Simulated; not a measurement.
# MoRu5: a closer look at a trial structure, part 2 of 3

This session takes a relaxed cell of MoRu5 and sets out to see whether it has a gap, which orbitals make up the states near it and how charge is shared, tighten the relaxation and compute its phonons.

DFT PBE, scalar-relativistic, plane waves, PAW. The steps go on from the part before.

## Step 4: Relaxing to 0.001 eV/Å, on the response runs' mesh and smearing

The input, input.yaml:

```yaml
crystal:
  lattice:
    - [4.7544261155, 0.0, 0.0]
    - [-2.3772130577, 4.1174537964, 0.0]
    - [0.0, 0.0, 4.3163339777]
  atoms:
    - { symbol: Mo, position: [0.0, 0.0, 0.0] }
    - { symbol: Ru, position: [0.3333333333, 0.6666666667, 0.0] }
    - { symbol: Ru, position: [0.6666666667, 0.3333333333, 0.0] }
    - { symbol: Ru, position: [0.661520858, 0.661520858, 0.5] }
    - { symbol: Ru, position: [0.338479142, 0.0, 0.5] }
    - { symbol: Ru, position: [0.0, 0.338479142, 0.5] }
basis:
  ecutwfc: 420
kpoints:
  mp_grid: { grid: [12, 12, 10] }
hamiltonian:
  xc: pbe
scf:
  occupations: { method: fermi_dirac, width: 0.15 }
output:
  forces: true
  stress: true
  eigenvalues: true
relax:
  adjacent_minimum: "off"
  f_tol: 0.001
  max_steps: 60
  cell: { stress_tol: 0.01 }
```

Launch:

```
$ dft run input.yaml --threads 1 --pin off --max-ram 2560MiB --backend cpu --events-out ev --progress --plain --runs-dir out
```

The log of the run:

```text
Warning: RAYON_NUM_THREADS=1 ignored (pool sized by the plan → 1); use --threads N
band count auto-derived: 59 (N_el = 94.0; filled up to band 47; 57 by the electrons, moments and atoms)
[... 9 set-up lines as earlier in the session ...]
Crystal: 6 atoms, lattice volume = 84.497 Å³
Basis set: ecut = 420 eV, 1653 PW (Γ), exchange–correlation on 64×64×60 points (8 copies of the dense FFT grid, shifted against one another)
Bands: 59, of which v1, the nominal top of the filled ones, is band 47 counted from 1 (46 counted from 0)
[... 2 set-up lines as earlier in the session ...]
k-points: 114 of 1440 (time reversal used)
[... 8 set-up lines as earlier in the session ...]
SCF iter   1: F=—  HF=-34349.843771 eV  |F-HF|=—  |Δ(HF+E_count)|=         —  Δρ=1.04e-2  dr2=9.95e-2  ethr=1.77e-3  ⟨swp⟩=5.2  Hψ=21006  notcnv=0
preconditioner: auto → Kerker (q_TF=auto, 2.777 Å⁻¹)  [metal: Δε(μ)=0.012 eV  Ē_g=5.444 eV  σ=0.150 eV  W_gap=0.02  n_scr=26 (ndim 8)  ℏωp=27.4 eV  f_vac=0.000  D(μ)=5.16/eV (n_scr^D=58)]
SCF iter   2: F=—  HF=-34349.845803 eV  |F-HF|=—  |Δ(HF+E_count)|=   2.03e-3  Δρ=5.79e-3  dr2=3.16e-2  ethr=1.06e-4  ⟨swp⟩=1.1  Hψ=7759  notcnv=0
SCF iter   3: F=—  HF=-34349.845604 eV  |F-HF|=—  |Δ(HF+E_count)|=   1.99e-4  Δρ=5.95e-4  dr2=2.41e-4  ethr=3.36e-5  ⟨swp⟩=1.2  Hψ=6768  notcnv=0
SCF iter   4: F=—  HF=-34349.845593 eV  |F-HF|=—  |Δ(HF+E_count)|=   1.17e-5  Δρ=1.14e-4  dr2=7.27e-6  ethr=2.56e-7  ⟨swp⟩=2.1  Hψ=11975  notcnv=0
SCF iter   5: F=—  HF=-34349.845696 eV  |F-HF|=—  |Δ(HF+E_count)|=   1.04e-4  Δρ=3.91e-5  dr2=1.43e-6  ethr=7.74e-9  ⟨swp⟩=2.0  Hψ=9475  notcnv=0
SCF iter   6: F=-34349.845696 eV  HF=-34349.845696 eV  |F-HF|=8.11e-9  |Δ(HF+E_count)|=   1.21e-8  Δρ=9.08e-6  dr2=4.13e-8  ethr=1.06e-10  ⟨swp⟩=3.3  Hψ=28076  notcnv=0
SCF 1 converged in 6 iterations: F = -34349.845696 eV  dr2 = 4.13e-8
relax step   1: F+E_penalty+E_count = -34349.84569638 eV  Δ(F+E_penalty+E_count) = +0.000e0 eV  max|allowed force component| = 3.269e-2 eV/Å  Δτ_max = 0.0000 Å  P = +0.520 GPa  Ω = 84.497 Å³  (6 SCF iters, dr2 threshold 1.00e-7 eV, accepted)
Crystal: 6 atoms, lattice volume = 84.798 Å³
Basis set: ecut = 420 eV, 1665 PW (Γ), exchange–correlation on 64×64×60 points (8 copies of the dense FFT grid, shifted against one another)
Initial density: handed on by an earlier stage of this run
Initial wavefunctions: those handed on with the density
iter 1 solved again at ethr=1.99e-7 eV; its pass at ethr=3.10e-3 eV (dr2=1.87e-4 eV) is discarded
SCF iter   1: F=—  HF=-34349.845627 eV  |F-HF|=—  |Δ(HF+E_count)|=         —  Δρ=4.97e-4  dr2=1.56e-4  ethr=1.99e-7  ⟨swp⟩=3.0  Hψ=28541  notcnv=0
preconditioner: auto → Kerker (q_TF=auto, 2.776 Å⁻¹)  [metal: Δε(μ)=0.014 eV  Ē_g=5.434 eV  σ=0.150 eV  W_gap=0.02  n_scr=26 (ndim 8)  ℏωp=27.3 eV  f_vac=0.000  D(μ)=5.22/eV (n_scr^D=58)]
SCF iter   2: F=—  HF=-34349.845717 eV  |F-HF|=—  |Δ(HF+E_count)|=   9.01e-5  Δρ=2.78e-4  dr2=4.37e-5  ethr=1.66e-7  ⟨swp⟩=1.0  Hψ=6726  notcnv=0
SCF iter   3: F=—  HF=-34349.845715 eV  |F-HF|=—  |Δ(HF+E_count)|=   2.61e-6  Δρ=4.51e-5  dr2=1.59e-6  ethr=4.65e-8  ⟨swp⟩=2.2  Hψ=10033  notcnv=0
iter 4 did not close the SCF: its close was put off for the readings that it lacked (scf_convergence_deferred on its scf_iter line)
SCF iter   4: F=-34349.845715 eV  HF=-34349.845715 eV  |F-HF|=3.70e-8  |Δ(HF+E_count)|=   1.39e-7  Δρ=7.30e-6  dr2=5.96e-8  ethr=1.69e-9  ⟨swp⟩=2.1  Hψ=9635  notcnv=0
iter 5 did not close the SCF: its close was put off for the readings that it lacked (scf_convergence_deferred on its scf_iter line)
SCF iter   5: F=-34349.845715 eV  HF=-34349.845715 eV  |F-HF|=2.07e-9  |Δ(HF+E_count)|=   5.59e-9  Δρ=1.67e-6  dr2=3.02e-9  ethr=6.35e-11  ⟨swp⟩=2.4  Hψ=9645  notcnv=0
SCF iter   6: F=-34349.845715 eV  HF=-34349.845715 eV  |F-HF|=7.28e-11  |Δ(HF+E_count)|=  5.75e-10  Δρ=4.79e-7  dr2=1.43e-10  ethr=3.21e-12  ⟨swp⟩=1.6  Hψ=18884  notcnv=0
SCF 2 converged in 6 iterations: F = -34349.845715 eV  dr2 = 1.43e-10
relax step   2: F+E_penalty+E_count = -34349.84571473 eV  Δ(F+E_penalty+E_count) = -1.835e-5 eV  max|allowed force component| = 8.853e-3 eV/Å  Δτ_max = 0.0027 Å  P = -0.589 GPa  Ω = 84.798 Å³  energy of the carried Pulay correction = -1.229e-4 eV  (6 SCF iters, dr2 threshold 6.00e-7 eV, accepted)
Crystal: 6 atoms, lattice volume = 84.634 Å³
iter 1 solved again at ethr=6.26e-8 eV; its pass at ethr=3.10e-3 eV (dr2=5.89e-5 eV) is discarded
SCF iter   1: F=—  HF=-34349.846134 eV  |F-HF|=—  |Δ(HF+E_count)|=         —  Δρ=2.33e-4  dr2=5.27e-5  ethr=6.26e-8  ⟨swp⟩=3.0  Hψ=26968  notcnv=0
preconditioner: auto → Kerker (q_TF=auto, 2.776 Å⁻¹)  [metal: Δε(μ)=0.008 eV  Ē_g=5.448 eV  σ=0.150 eV  W_gap=0.01  n_scr=26 (ndim 8)  ℏωp=27.4 eV  f_vac=0.000  D(μ)=5.20/eV (n_scr^D=58)]
SCF iter   2: F=—  HF=-34349.846233 eV  |F-HF|=—  |Δ(HF+E_count)|=   9.95e-5  Δρ=1.24e-4  dr2=1.29e-5  ethr=5.60e-8  ⟨swp⟩=1.0  Hψ=6726  notcnv=0
iter 3 did not close the SCF: its close was put off for the readings that it lacked (scf_convergence_deferred on its scf_iter line)
SCF iter   3: F=-34349.846232 eV  HF=-34349.846233 eV  |F-HF|=3.44e-8  |Δ(HF+E_count)|=   7.29e-7  Δρ=1.88e-5  dr2=1.86e-7  ethr=1.37e-8  ⟨swp⟩=1.0  Hψ=6736  notcnv=0
iter 4 did not close the SCF: its close was put off for the readings that it lacked (scf_convergence_deferred on its scf_iter line)
SCF iter   4: F=-34349.846233 eV  HF=-34349.846233 eV  |F-HF|=3.40e-9  |Δ(HF+E_count)|=   1.41e-8  Δρ=3.26e-6  dr2=8.47e-9  ethr=1.98e-10  ⟨swp⟩=2.3  Hψ=10123  notcnv=0
iter 5 did not close the SCF: its close was put off for the readings that it lacked (scf_convergence_deferred on its scf_iter line)
SCF iter   5: F=-34349.846233 eV  HF=-34349.846233 eV  |F-HF|=2.55e-10  |Δ(HF+E_count)|=  6.04e-10  Δρ=7.08e-7  dr2=4.91e-10  ethr=9.01e-12  ⟨swp⟩=2.3  Hψ=10761  notcnv=0
SCF iter   6: F=-34349.846233 eV  HF=-34349.846233 eV  |F-HF|=0.00e0  |Δ(HF+E_count)|=  4.37e-11  Δρ=1.50e-7  dr2=1.70e-11  ethr=1.00e-12  ⟨swp⟩=1.1  Hψ=13939  notcnv=0
SCF 3 converged in 6 iterations: F = -34349.846233 eV  dr2 = 1.70e-11
relax step   3: F+E_penalty+E_count = -34349.84623252 eV  Δ(F+E_penalty+E_count) = -5.178e-4 eV  max|allowed force component| = 2.879e-3 eV/Å  Δτ_max = 0.0007 Å  P = +0.002 GPa  Ω = 84.634 Å³  energy of the carried Pulay correction = -5.606e-5 eV  (6 SCF iters, dr2 threshold 6.00e-7 eV, accepted)
Crystal: 6 atoms, lattice volume = 84.636 Å³
iter 1 solved again at ethr=3.32e-10 eV; its pass at ethr=3.10e-3 eV (dr2=3.12e-7 eV) is discarded
SCF iter   1: F=—  HF=-34349.846130 eV  |F-HF|=—  |Δ(HF+E_count)|=         —  Δρ=1.85e-5  dr2=2.91e-7  ethr=3.32e-10  ⟨swp⟩=2.7  Hψ=25284  notcnv=0
preconditioner: auto → Kerker (q_TF=auto, 2.776 Å⁻¹)  [metal: Δε(μ)=0.007 eV  Ē_g=5.448 eV  σ=0.150 eV  W_gap=0.01  n_scr=26 (ndim 8)  ℏωp=27.4 eV  f_vac=0.000  D(μ)=5.20/eV (n_scr^D=58)]
SCF iter   2: F=—  HF=-34349.846233 eV  |F-HF|=—  |Δ(HF+E_count)|=   1.03e-4  Δρ=1.04e-5  dr2=1.01e-7  ethr=3.09e-10  ⟨swp⟩=1.0  Hψ=6731  notcnv=0
SCF iter   3: F=—  HF=-34349.846233 eV  |F-HF|=—  |Δ(HF+E_count)|=   1.25e-8  Δρ=1.77e-6  dr2=3.49e-9  ethr=1.08e-10  ⟨swp⟩=1.6  Hψ=7167  notcnv=0
iter 4 did not close the SCF: its close was put off for the readings that it lacked (scf_convergence_deferred on its scf_iter line)
SCF iter   4: F=-34349.846233 eV  HF=-34349.846233 eV  |F-HF|=1.24e-10  |Δ(HF+E_count)|=  9.90e-10  Δρ=5.47e-7  dr2=2.04e-10  ethr=3.71e-12  ⟨swp⟩=2.0  Hψ=11517  notcnv=0
iter 5 did not close the SCF: its close was put off for the readings that it lacked (scf_convergence_deferred on its scf_iter line)
SCF iter   5: F=-34349.846233 eV  HF=-34349.846233 eV  |F-HF|=1.46e-11  |Δ(HF+E_count)|=  3.64e-11  Δρ=1.42e-7  dr2=2.06e-11  ethr=1.00e-12  ⟨swp⟩=1.0  Hψ=6726  notcnv=0
SCF iter   6: F=-34349.846233 eV  HF=-34349.846233 eV  |F-HF|=7.28e-12  |Δ(HF+E_count)|=  7.28e-12  Δρ=3.03e-8  dr2=6.34e-13  ethr=1.00e-12  ⟨swp⟩=2.0  Hψ=19093  notcnv=0
SCF 4 converged in 6 iterations: F = -34349.846233 eV  dr2 = 6.34e-13
relax step   4: F+E_penalty+E_count = -34349.84623335 eV  Δ(F+E_penalty+E_count) = -8.389e-7 eV  max|allowed force component| = 1.213e-3 eV/Å  Δτ_max = 0.0001 Å  P = -0.001 GPa  Ω = 84.636 Å³  energy of the carried Pulay correction = -5.655e-5 eV  (6 SCF iters, dr2 threshold 1.13e-9 eV, accepted)
Crystal: 6 atoms, lattice volume = 84.635 Å³
iter 1 solved again at ethr=3.55e-10 eV; its pass at ethr=3.10e-3 eV (dr2=3.34e-7 eV) is discarded
SCF iter   1: F=—  HF=-34349.846130 eV  |F-HF|=—  |Δ(HF+E_count)|=         —  Δρ=1.31e-5  dr2=2.07e-7  ethr=3.55e-10  ⟨swp⟩=2.6  Hψ=25657  notcnv=0
SCF iter   2: F=—  HF=-34349.846234 eV  |F-HF|=—  |Δ(HF+E_count)|=   1.03e-4  Δρ=7.34e-6  dr2=6.71e-8  ethr=2.20e-10  ⟨swp⟩=1.0  Hψ=6727  notcnv=0
SCF iter   3: F=—  HF=-34349.846234 eV  |F-HF|=—  |Δ(HF+E_count)|=   7.56e-9  Δρ=1.29e-6  dr2=2.03e-9  ethr=7.14e-11  ⟨swp⟩=1.1  Hψ=6773  notcnv=0
SCF iter   4: F=—  HF=-34349.846234 eV  |F-HF|=—  |Δ(HF+E_count)|=  4.07e-10  Δρ=3.21e-7  dr2=1.15e-10  ethr=2.16e-12  ⟨swp⟩=2.0  Hψ=10397  notcnv=0
iter 5 did not close the SCF: its close was put off for the readings that it lacked (scf_convergence_deferred on its scf_iter line)
SCF iter   5: F=-34349.846234 eV  HF=-34349.846234 eV  |F-HF|=0.00e0  |Δ(HF+E_count)|=  2.18e-11  Δρ=9.47e-8  dr2=9.41e-12  ethr=1.00e-12  ⟨swp⟩=1.0  Hψ=6730  notcnv=0
iter 6 did not close the SCF: its close was put off for the readings that it lacked (scf_convergence_deferred on its scf_iter line)
SCF iter   6: F=-34349.846234 eV  HF=-34349.846234 eV  |F-HF|=0.00e0  |Δ(HF+E_count)|=    0.00e0  Δρ=2.17e-8  dr2=3.83e-13  ethr=1.00e-12  ⟨swp⟩=1.0  Hψ=6726  notcnv=0
iter 7 did not close the SCF: its close was put off for the readings that it lacked (scf_convergence_deferred on its scf_iter line)
SCF iter   7: F=-34349.846234 eV  HF=-34349.846234 eV  |F-HF|=1.46e-11  |Δ(HF+E_count)|=  1.46e-11  Δρ=7.82e-9  dr2=2.74e-14  ethr=1.00e-12  ⟨swp⟩=1.0  Hψ=6726  notcnv=0
iter 8 did not close the SCF: its close was put off for the readings that it lacked (scf_convergence_deferred on its scf_iter line)
SCF iter   8: F=-34349.846234 eV  HF=-34349.846234 eV  |F-HF|=0.00e0  |Δ(HF+E_count)|=  1.46e-11  Δρ=4.39e-9  dr2=8.21e-15  ethr=1.00e-12  ⟨swp⟩=1.0  Hψ=6726  notcnv=0
SCF iter   9: F=-34349.846234 eV  HF=-34349.846234 eV  |F-HF|=0.00e0  |Δ(HF+E_count)|=    0.00e0  Δρ=8.92e-10  dr2=4.22e-16  ethr=1.00e-12  ⟨swp⟩=1.7  Hψ=14298  notcnv=0
SCF 5 converged in 9 iterations: F = -34349.846234 eV  dr2 = 4.22e-16
relax step   5: F+E_penalty+E_count = -34349.84623373 eV  Δ(F+E_penalty+E_count) = -3.726e-7 eV  max|allowed force component| = 3.335e-5 eV/Å  Δτ_max = 0.0001 Å  P = +0.000 GPa  Ω = 84.635 Å³  energy of the carried Pulay correction = -5.634e-5 eV  (9 SCF iters, dr2 threshold 9.19e-11 eV, accepted)
Initial wavefunctions: pseudopotential atomic-orbital guess (no wavefunctions were taken with the density)
iter 1 solved again at ethr=7.03e-8 eV; its pass at ethr=3.10e-3 eV (dr2=6.61e-5 eV) is discarded
SCF iter   1: F=—  HF=-34349.846182 eV  |F-HF|=—  |Δ(HF+E_count)|=         —  Δρ=1.24e-5  dr2=7.91e-9  ethr=7.03e-8  ⟨swp⟩=3.0  Hψ=39729  notcnv=0
eigensolver tolerance schedule: the retry pair's looser diagonalisation over-reported the residual by 8354.75 of it (diagonalisation noise at 0.23 of the residual, at the tolerance the schedule requests for it); recorded, not acted on — ethr = c·dr2/N_el stays at c = 1.0e-1
SCF iter   2: F=—  HF=-34349.846292 eV  |F-HF|=—  |Δ(HF+E_count)|=   1.11e-4  Δρ=6.56e-6  dr2=2.21e-9  ethr=8.42e-12  ⟨swp⟩=3.0  Hψ=14642  notcnv=0
SCF iter   3: F=—  HF=-34349.846292 eV  |F-HF|=—  |Δ(HF+E_count)|=   4.47e-8  Δρ=5.99e-7  dr2=5.74e-11  ethr=2.35e-12  ⟨swp⟩=2.7  Hψ=12277  notcnv=0
SCF iter   4: F=—  HF=-34349.846292 eV  |F-HF|=—  |Δ(HF+E_count)|=  2.55e-10  Δρ=1.61e-7  dr2=6.44e-12  ethr=1.00e-12  ⟨swp⟩=1.0  Hψ=6726  notcnv=0
iter 5 did not close the SCF: its close was put off for the readings that it lacked (scf_convergence_deferred on its scf_iter line)
SCF iter   5: F=-34349.846292 eV  HF=-34349.846292 eV  |F-HF|=7.28e-12  |Δ(HF+E_count)|=  7.28e-12  Δρ=1.84e-8  dr2=1.18e-13  ethr=1.00e-12  ⟨swp⟩=1.0  Hψ=6726  notcnv=0
iter 6 did not close the SCF: its close was put off for the readings that it lacked (scf_convergence_deferred on its scf_iter line)
SCF iter   6: F=-34349.846292 eV  HF=-34349.846292 eV  |F-HF|=0.00e0  |Δ(HF+E_count)|=    0.00e0  Δρ=5.70e-9  dr2=1.32e-14  ethr=1.00e-12  ⟨swp⟩=1.0  Hψ=6726  notcnv=0
iter 7 did not close the SCF: its close was put off for the readings that it lacked (scf_convergence_deferred on its scf_iter line)
SCF iter   7: F=-34349.846292 eV  HF=-34349.846292 eV  |F-HF|=0.00e0  |Δ(HF+E_count)|=    0.00e0  Δρ=8.79e-10  dr2=4.04e-16  ethr=1.00e-12  ⟨swp⟩=1.0  Hψ=6726  notcnv=0
iter 8 did not close the SCF: its close was put off for the readings that it lacked (scf_convergence_deferred on its scf_iter line)
SCF iter   8: F=-34349.846292 eV  HF=-34349.846292 eV  |F-HF|=0.00e0  |Δ(HF+E_count)|=    0.00e0  Δρ=2.24e-10  dr2=3.14e-17  ethr=1.00e-12  ⟨swp⟩=1.0  Hψ=6726  notcnv=0
SCF iter   9: F=-34349.846292 eV  HF=-34349.846292 eV  |F-HF|=7.28e-12  |Δ(HF+E_count)|=  7.28e-12  Δρ=4.26e-11  dr2=1.08e-18  ethr=1.00e-12  ⟨swp⟩=2.0  Hψ=14666  notcnv=0
SCF 6 converged in 9 iterations: F = -34349.846292 eV  dr2 = 1.08e-18
relax step   6: F+E_penalty+E_count = -34349.84629250 eV  Δ(F+E_penalty+E_count) = -5.877e-5 eV  max|allowed force component| = 3.794e-5 eV/Å  Δτ_max = 0.0000 Å  P = -0.001 GPa  Ω = 84.635 Å³  stress off target by 1.64e-3 GPa  SCF on the basis re-selected at this cell (its energy is not comparable with the rows above)  (9 SCF iters)
basis re-selected at this cell: Δ(F+E_penalty+E_count) = -5.877e-5 eV, ΔP = -0.001 GPa vs the last step (what re-selecting the basis moved, of the pressure what is left beyond the Pulay correction that the steps carried, after the strain that the cell walked since its last selection, with what the two solves' SCF thresholds leave and, on support functions, any second-order correction that the steps lacked; it is no measure of the basis error at this ecutwfc). This SCF's stress stands 1.64e-3 GPa from its target on what of the cell is left free (relax.cell.stress_tol is 1.00e-2 GPa) and its largest allowed force component is 3.79e-5 eV/Å (relax.f_tol is 1.00e-3 eV/Å): within both
SCF converged after 9 iterations
Free energy (F): -34349.846292 eV
Harris-Foulkes:  -34349.846292 eV  (|F-HF|=7.28e-12)
Internal energy: -34349.454061 eV  (E = F + TS)
E sigma→0 (E₀):  -34349.650177 eV
Entropy (-TS):   -0.392232 eV (-65.372 meV/atom)
Fermi energy:    22.532730 eV
--- Per-component energies (eV) ---
  E_band       = -358.645305
  E_kinetic    = 3011.366728
  E_local      = -7241.245427  (includes V_loc(G=0)·N_el)
  E_nonlocal   = 1857.609990
  E_hartree    = 2345.450480
  E_xc         = -1136.197874
  E_vxc        = -1425.093813  (∫ρ·V_xc dr)
  E_paw        = -20504.788516  (= ΣΔE_a)
  E_vpaw       = -1252.182865  (= ΣTr[D̂ρ^β])
  E_aug_tail   = -0.000878  (compensation charges beyond the density's cutoff)
  E_ewald      = -12681.648564
  E_smearing   = -0.392232  (= −TS)
  E_closure    = 0.000000  (closes the sum)
  Σ components = -34349.846292   (vs F -34349.846292, Δ=0.00e0)
--- Forces (eV/Å), atoms counted from 1 ---
  atom   1  Mo     0.00000000    -0.00000000    -0.00000000
  atom   2  Ru     0.00000000    -0.00000000    -0.00000000
  atom   3  Ru    -0.00000000     0.00000000     0.00000000
  atom   4  Ru    -0.00001897    -0.00003286     0.00000000
  atom   5  Ru     0.00003794    -0.00000000     0.00000000
  atom   6  Ru    -0.00001897     0.00003286    -0.00000000
  max |Σ_I F_I| component: 2.78e-17 eV/Å
--- Stress (GPa, compression-positive) ---
       -0.001637      -0.000000      -0.000000
       -0.000000      -0.001637      -0.000000
       -0.000000      -0.000000       0.000944
  P = ⅓ Tr σ = -0.0008 GPa (-0.008 kbar)
--- Band table (eV; the first three rows and the last of 114) ---
  k-point 0: bands = ["-50.3300", "-50.1730", "-50.1719", "-50.1719", "-50.1634", "-38.3464", "-20.7136", "-20.4700", "-20.4700", "-20.4121", "-20.3053", "-20.2440", "-20.2440", "-20.2058", "-20.1801", "-20.1801", "-20.0481", "-20.0481", "-19.8798", "-19.8798", "-19.8452", "-12.4467", "-12.4283", "-12.4283", "14.9240", "16.7564", "17.3725", "17.3725", "18.4886", "18.6387", "18.6387", "18.6615", "19.1273", "19.1273", "19.8258", "20.1660", "20.1793", "20.1793", "20.3016", "20.3016", "20.5745", "21.0318", "21.0318", "21.5412", "21.5412", "21.9637", "21.9637", "23.5796", "23.9331", "23.9331", "24.0348", "24.0348", "24.0794", "24.6798", "24.8944", "24.8944", "29.2979", "29.5161", "29.5161"]
  k-point 1: bands = ["-50.3265", "-50.1766", "-50.1719", "-50.1719", "-50.1634", "-38.3465", "-20.6954", "-20.4694", "-20.4694", "-20.4506", "-20.3072", "-20.2841", "-20.2841", "-20.1664", "-20.1464", "-20.1464", "-20.0409", "-20.0409", "-19.8812", "-19.8812", "-19.8623", "-12.4475", "-12.4277", "-12.4277", "15.0352", "16.7930", "17.4500", "17.4500", "18.4413", "18.6012", "18.6012", "18.6463", "19.1355", "19.1355", "19.8475", "20.1026", "20.1026", "20.1510", "20.3340", "20.3340", "20.5184", "20.9633", "20.9633", "21.6786", "21.6786", "21.9447", "21.9447", "23.6076", "23.7055", "23.8114", "23.8114", "24.0519", "24.0519", "24.7331", "24.7440", "24.7440", "29.3752", "29.7374", "29.7374"]
  k-point 2: bands = ["-50.3163", "-50.1869", "-50.1718", "-50.1718", "-50.1634", "-38.3468", "-20.6442", "-20.5199", "-20.4719", "-20.4719", "-20.3318", "-20.3318", "-20.3113", "-20.1218", "-20.1218", "-20.0946", "-20.0115", "-20.0115", "-19.9117", "-19.8849", "-19.8849", "-12.4497", "-12.4262", "-12.4262", "15.3560", "16.8904", "17.6730", "17.6730", "18.3238", "18.5047", "18.5047", "18.6032", "19.1523", "19.1523", "19.9020", "19.9973", "19.9973", "20.1185", "20.3530", "20.3530", "20.3683", "20.8053", "20.8053", "21.8472", "21.8472", "22.0504", "22.0504", "22.8146", "23.4009", "23.4009", "23.6720", "24.0471", "24.0471", "24.5380", "24.5380", "24.8422", "29.6062", "30.1720", "30.1720"]
  k-point 113: bands = ["-50.2084", "-50.2084", "-50.2001", "-50.1970", "-50.1970", "-38.3487", "-20.5983", "-20.5983", "-20.5593", "-20.3999", "-20.3999", "-20.3585", "-20.0510", "-20.0510", "-20.0431", "-20.0147", "-20.0147", "-20.0142", "-20.0056", "-20.0056", "-20.0018", "-12.4552", "-12.4244", "-12.4244", "17.2856", "17.2856", "17.2859", "17.2859", "17.3098", "17.4276", "18.7242", "18.7242", "18.7378", "18.7791", "18.7791", "19.0226", "21.4320", "21.4320", "21.4449", "21.4526", "21.6080", "21.6080", "21.6314", "21.7299", "21.7299", "22.0351", "22.0351", "22.1541", "23.3783", "23.4564", "23.7596", "23.7596", "24.4355", "24.4355", "25.0070", "25.1370", "25.1370", "25.5434", "25.5434"]
--- Relaxed structure (5 steps of the walk, 5 accepted, 1 SCFs on fresh bases) ---
  F+E_penalty+E_count = -34349.84629250 eV   max|allowed force component| = 3.794e-5 eV/Å   (the final SCF, on the basis selected at the relaxed cell)
  cell:  # Å, volume = 84.6352 Å³
    - [4.754024906803591, -2.8865034715591084e-11, 0.0]
    - [-2.3770124533767976, 4.11710633953029, 0.0]
    - [0.0, 0.0, 4.324115291948519]
  atoms:
    - { symbol: Mo, position: [-7.841533923465898e-21, -7.131545438057915e-21, 0.0] }
    - { symbol: Ru, position: [0.33333333333333337, 0.6666666666666669, 0.0] }
    - { symbol: Ru, position: [0.6666666666666667, 0.3333333333333333, 0.0] }
    - { symbol: Ru, position: [0.6619859419231884, 0.6619859419231883, 0.5] }
    - { symbol: Ru, position: [0.33801405807681184, -3.4410376632288535e-20, 0.5] }
    - { symbol: Ru, position: [0.0, 0.33801405807681173, 0.5] }
```

Wall time 4.3 min (1 thread of Intel Xeon Platinum 8259CL at 2.50GHz (Skylake/Cascade Lake), shared host); peak memory 0.72 GiB.

The steps of the relaxation:

```csv
step,energy from step 1 (eV/cell),largest force component (eV/Å),pressure (GPa),volume (Å³)
1,0.0000,0.0327,0.52,84.50
2,0.0000,0.0089,-0.59,84.80
3,-0.0005,0.0029,0.00,84.63
4,-0.0005,0.0012,0.00,84.64
5,-0.0005,0.0000,0.00,84.64
6,-0.0006,0.0000,0.00,84.64
```

Step 1 is the start. Step 6 repeats the geometry before it on a plane-wave basis chosen anew for that cell, so its energy need not be comparable with the rows above.

|  | before | after | change |
| --- | --- | --- | --- |
| a (Å) | 4.754 | 4.754 | 0.0 % |
| b (Å) | 4.754 | 4.754 | 0.0 % |
| c (Å) | 4.316 | 4.324 | +0.2 % |
| volume (Å³/atom) | 14.08 | 14.11 | +0.2 % |
| shortest distance (Å) | 2.670 | 2.674 | +0.1 % |
| space group (0.01 Å) | P-62m | P-62m | same |

The run keeps the 12 symmetry operations of the start, so it could not have lowered the symmetry.

[end of part 2 of 3]
